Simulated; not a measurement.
# AgPt3: stress in a strained cell

Aim: deform AgPt3 (equal xx and yy strain of +1 %) and compute stress, forces and field gradients with LAPW, PAW and all-electron datasets made for the crystal.

Method: DFT LDA, scalar-relativistic.

### Step 1. The structure to begin with

Symmetry: Pm-3m, No. 221, cubic system. The conventional cell has a = 3.900 Å, b = 3.900 Å, c = 3.900 Å, α = 90.00°, β = 90.00°, γ = 90.00°. Around Ag (site symmetry m-3m) lie 12 Pt at 2.76 Å. Pt (site symmetry 4/mmm) is surrounded by 4 Ag at 2.76 Å and 8 Pt at 2.76 Å.

Structure file:

```cif
data_structure
_symmetry_space_group_name_H-M 'P 1'
_symmetry_Int_Tables_number 1
_cell_length_a 3.9000
_cell_length_b 3.9000
_cell_length_c 3.9000
_cell_angle_alpha 90.000
_cell_angle_beta 90.000
_cell_angle_gamma 90.000
_cell_volume 59.32
loop_
_atom_site_label
_atom_site_type_symbol
_atom_site_fract_x
_atom_site_fract_y
_atom_site_fract_z
_atom_site_occupancy
Ag1 Ag 0.00000 0.00000 0.00000 1
Pt1 Pt 0.00000 0.50000 0.50000 1
Pt2 Pt 0.50000 0.00000 0.50000 1
Pt3 Pt 0.50000 0.50000 0.00000 1
```

Atoms are numbered in the order of the input: Ag1, Pt2, Pt3, Pt4.

### Step 2. The deformed structure

Space group Pm-3m before, P4/mmm after.

### Step 3. LAPW, all electrons

Input file input.yaml:

```yaml
crystal:
  lattice:
    - [3.939, 0.0, 0.0]
    - [0.0, 3.939, 0.0]
    - [0.0, 0.0, 3.9]
  atoms:
    - { symbol: Ag, position: [0.0, 0.0, 0.0] }
    - { symbol: Pt, position: [0.0, 0.5, 0.5] }
    - { symbol: Pt, position: [0.5, 0.0, 0.5] }
    - { symbol: Pt, position: [0.5, 0.5, 0.0] }
kpoints:
  mp_grid: { grid: [9, 9, 9] }
  band_path:
    path:
      - [0.0, 0.0, 0.0]
      - [0.0, 0.5, 0.0]
      - [0.5, 0.5, 0.0]
      - [0.0, 0.0, 0.0]
      - [0.0, 0.0, 0.5]
      - [0.0, 0.5, 0.5]
      - [0.5, 0.5, 0.5]
      - [0.0, 0.0, 0.5]
      - [0.0, 0.5, 0.0]
    npoints: 5
scf:
  occupations: { method: fermi_dirac, width: 0.08 }
hamiltonian:
  xc: lda
  pseudopotentials: { kind: all_electron, lapw: { basis_error: 0.0005 } }
output:
  forces: true
  stress: true
  eigenvalues: true
```

Launch:

```
> dft run input.yaml --threads 1 --pin off --max-ram 4096MiB --backend cpu --events-out ev --progress --plain --runs-dir out
```

The program printed, cut to the lines that bear on the results:

```text
LAPW: plane waves up to 8.734 Å⁻¹, error target 5.0e-4 eV per atom; small_component_spin mean_spin; Ag in spheres of 1.386 Å, 29 of its electrons in bands, Dirac shells []; Pt in spheres of 1.386 Å, 42 of its electrons in bands, Dirac shells []
[...]
Pseudopotentials: kind: all_electron
Pseudopotential: Ag, LAPW, valence charge 29, Koelling and Harmon's equation, gaussian nucleus
Pseudopotential: Pt, LAPW, valence charge 42, Koelling and Harmon's equation, gaussian nucleus
Functional definition: SPW92
[...]
Crystal: 4 atoms, lattice volume = 60.511 Å³
Basis set: ecut = 290.639946687781 eV, 691 PW (Γ), exchange–correlation at level 2
Bands: 93, of which v1, the nominal top of the filled ones, is band 78 counted from 1 (77 counted from 0)
Symmetry: 16 space group operations
Space group: P4/mmm (ITA 123), of the structure as read, at distance tolerance 3.9e-5 Å
k-points: 75 of 729
[...]
SCF iter   1: F=—  HF=-1646563.912416 eV  |F-HF|=—  |Δ(HF+E_count)|=         —  Δρ=2.94e-2  dr2=2.80e-1  ethr=1.80e-4  ⟨swp⟩=2.9  Hψ=43179  notcnv=0
[...]
the basis was enlarged: its passes take 1.4 MiB over the memory plan, 1 of 1 planned eigensolver slots
[...]
SCF iter  13: F=-1646562.430338 eV  HF=-1646562.430338 eV  |F-HF|=6.05e-9  |Δ(HF+E_count)|=   6.52e-8  Δρ=3.42e-6  dr2=5.29e-9  ethr=1.99e-11 (applied; sched 8.97e-12)  ⟨swp⟩=2.0  Hψ=20369  notcnv=0
[...]
NSCF: frozen V_eff on 41 k-points
SCF converged after 13 iterations
Free energy (F): -1646562.430338 eV
[...]
E sigma→0 (E₀):  -1646562.394615 eV
Entropy (-TS):   -0.071447 eV (-17.862 meV/atom)
Fermi energy:    26.381410 eV
[...]
--- Forces (eV/Å), atoms counted from 1 ---
  atom   1  Ag    -0.00000000    -0.00000000     0.00000000
  atom   2  Pt    -0.00000000     0.00000000     0.00000000
  atom   3  Pt    -0.00000000    -0.00000000    -0.00000000
  atom   4  Pt    -0.00000000    -0.00000000    -0.00000000
[...]
--- Stress (GPa, compression-positive) ---
       -3.168185      -0.000000      -0.000000
       -0.000000      -3.168185      -0.000000
       -0.000000      -0.000000      -2.156302
  P = ⅓ Tr σ = -2.8309 GPa (-28.309 kbar)
--- Band table (eV; the first three rows and the last of 75) ---
[...]
```

It took 2.9 min on 1 thread of Intel Xeon 6975P-C (Granite Rapids), shared host; peak memory 1.3 GiB.

In short: pressure -2.83 GPa; no gap.

### Step 4. PAW on the default files

Input file input.yaml:

```yaml
crystal:
  lattice:
    - [3.939, 0.0, 0.0]
    - [0.0, 3.939, 0.0]
    - [0.0, 0.0, 3.9]
  atoms:
    - { symbol: Ag, position: [0.0, 0.0, 0.0] }
    - { symbol: Pt, position: [0.0, 0.5, 0.5] }
    - { symbol: Pt, position: [0.5, 0.0, 0.5] }
    - { symbol: Pt, position: [0.5, 0.5, 0.0] }
kpoints:
  mp_grid: { grid: [9, 9, 9] }
scf:
  occupations: { method: fermi_dirac, width: 0.08 }
hamiltonian:
  xc: lda
  pseudopotentials: { kind: paw }
output:
  forces: true
  stress: true
  eigenvalues: true
  efg: { contact_densities: true }
```

Launch:

```
> dft run input.yaml --threads 1 --pin off --max-ram 4096MiB --backend cpu --events-out ev --progress --plain --runs-dir out
```

The program printed, cut to the lines that bear on the results:

```text
Ag, Pt: output.efg is read without spin–orbit coupling, which moves field gradients at and beside such atoms by some per cent and up to a factor of two; PAW files take it under magnetization.noncollinear and magnetization.spin_orbit
[...]
Pseudopotentials: kind: paw
Pseudopotential: Ag, paw, valence charge 19, recommended cutoff 420 eV (normal)
Pseudopotential: Pt, paw, valence charge 18, recommended cutoff 420 eV (normal)
[... 1 set-up line as earlier in the session ...]
[...]
Crystal: 4 atoms, lattice volume = 60.511 Å³
Basis set: ecut = 420 eV, 1205 PW (Γ)
Bands: 44, of which v1, the nominal top of the filled ones, is band 37 counted from 1 (36 counted from 0)
[... 2 set-up lines as earlier in the session ...]
k-points: 75 of 729
[...]
--- Stress (GPa, compression-positive) ---
       -3.177539      -0.000000      -0.000000
       -0.000000      -3.177539      -0.000000
       -0.000000      -0.000000      -2.167930
  P = ⅓ Tr σ = -2.8410 GPa (-28.410 kbar)
--- PAW observables at the nuclei: V_zz in 10²¹ V/m², potentials from the cell's mean, atoms counted from 1 ---
  atom   1  Ag V_zz =    -0.052754   η = 0.0000   by run symmetry: allowed
            electrostatic potential = -7491.195753 V   contact ρ = 944548.434016 e/Å³
  atom   2  Pt V_zz =    +1.348231   η = 0.2536   by run symmetry: allowed
            electrostatic potential = -16127.420969 V   contact ρ = 12038545.988804 e/Å³
  atom   3  Pt V_zz =    +1.348231   η = 0.2536   by run symmetry: allowed
            electrostatic potential = -16127.420969 V   contact ρ = 12038545.988804 e/Å³
  atom   4  Pt V_zz =    +0.802800   η = 0.0000   by run symmetry: allowed
            electrostatic potential = -16127.417534 V   contact ρ = 12038548.889532 e/Å³
--- Band table (eV; the first three rows and the last of 75) ---
[...]
```

Run time: 5.8 s. Hardware: 1 thread of Intel Xeon 6975P-C (Granite Rapids), shared host; peak memory 0.52 GiB.

In short: pressure -2.84 GPa; no gap; Vzz Ag1 -0.05 (η = 0.00), Pt2 1.35 (η = 0.25), Pt4 0.80 (η = 0.00) (10²¹ V/m²).

### Step 5. Datasets made for this crystal

input.yaml, as its differences from that of step 4:

```diff
@@ -16,3 +16,3 @@
   xc: lda
-  pseudopotentials: { kind: paw }
+  pseudopotentials: { kind: all_electron, datasets: crystal }
 output:
```

Launch:

```
> dft run input.yaml --threads 1 --pin off --max-ram 4096MiB --backend cpu --events-out ev --progress --plain --runs-dir out
```

The program printed, cut to the lines that bear on the results:

```text
[...]
Ag, Pt: output.efg is read without spin–orbit coupling, which moves field gradients at and beside such atoms by some per cent and up to a factor of two; PAW files take it under magnetization.noncollinear and magnetization.spin_orbit
[...]
[... 1 set-up line as earlier in the session ...]
Pseudopotential: Ag, paw, valence charge 19, recommended cutoff 260 eV (normal), Koelling and Harmon's equation, gaussian nucleus
Pseudopotential: Pt, paw, valence charge 18, recommended cutoff 260 eV (normal), Koelling and Harmon's equation, gaussian nucleus
[... 1 set-up line as earlier in the session ...]
[...]
Crystal: 4 atoms, lattice volume = 60.511 Å³
Basis set: ecut = 260 eV, 587 PW (Γ)
Bands: 44, of which v1, the nominal top of the filled ones, is band 37 counted from 1 (36 counted from 0)
[... 2 set-up lines as earlier in the session ...]
[...]
--- Stress (GPa, compression-positive) ---
       -3.167450      -0.000000      -0.000000
       -0.000000      -3.167450      -0.000000
       -0.000000      -0.000000      -2.155589
  P = ⅓ Tr σ = -2.8302 GPa (-28.302 kbar)
--- PAW observables at the nuclei: V_zz in 10²¹ V/m², potentials from the cell's mean, atoms counted from 1 ---
  atom   1  Ag V_zz =    -0.056054   η = 0.0000   by run symmetry: allowed
            electrostatic potential = -7487.053343 V   contact ρ = 944529.350007 e/Å³
  atom   2  Pt V_zz =    +1.350686   η = 0.2708   by run symmetry: allowed
            electrostatic potential = -16120.974445 V   contact ρ = 12031185.579069 e/Å³
  atom   3  Pt V_zz =    +1.350686   η = 0.2708   by run symmetry: allowed
            electrostatic potential = -16120.974445 V   contact ρ = 12031185.579097 e/Å³
  atom   4  Pt V_zz =    +0.786644   η = 0.0000   by run symmetry: allowed
            electrostatic potential = -16120.969746 V   contact ρ = 12031188.423050 e/Å³
--- Band table (eV; the first three rows and the last of 75) ---
[...]
```

It took 48 s on 1 thread of Intel Xeon 6975P-C (Granite Rapids), shared host; peak memory 1.2 GiB.

In short: pressure -2.83 GPa; no gap; Vzz Ag1 -0.06 (η = 0.00), Pt2 1.35 (η = 0.27), Pt4 0.79 (η = 0.00) (10²¹ V/m²).

### Step 6. Stress and forces compared

Stress (GPa, compression positive):

```csv
method,xx,yy,zz,yz,xz,xy
LAPW,-3.17,-3.17,-2.16,0.00,0.00,0.00
PAW,-3.18,-3.18,-2.17,0.00,0.00,0.00
crystal datasets,-3.17,-3.17,-2.16,0.00,0.00,0.00
```

| method | pressure (GPa) | Vzz Ag1 (10²¹ V/m²) | Vzz Pt2 (10²¹ V/m²) | Vzz Pt4 (10²¹ V/m²) | SCF cycles, by the record's count |
| --- | --- | --- | --- | --- | --- |
| LAPW | -2.83 | – | – | – | 13 |
| PAW | -2.84 | -0.05 | 1.35 | 0.80 | 6 |
| crystal datasets | -2.83 | -0.06 | 1.35 | 0.79 | 12 |

### Step 7. Summary of results

| quantity | value |
| --- | --- |
| pressure | LAPW -2.83, PAW -2.84, crystal datasets -2.83 GPa |
| largest shear or deviatoric stress (LAPW) | 0.67 GPa |

In words: The largest part of the stress beyond the pressure is 0.67 GPa in size, in the zz component; the atoms are carried along and not relaxed. No run of the undeformed cell stands beside it, so pressure and stress hold what the given cell had before the change, as far as its symmetry allows. PAW: stress within 0.02 GPa of LAPW. Crystal datasets: stress within 0.01 GPa of LAPW. Spin-orbit coupling is left out, though the cell holds Pt; in elements this heavy it can shift bands and gaps by tenths of an eV.
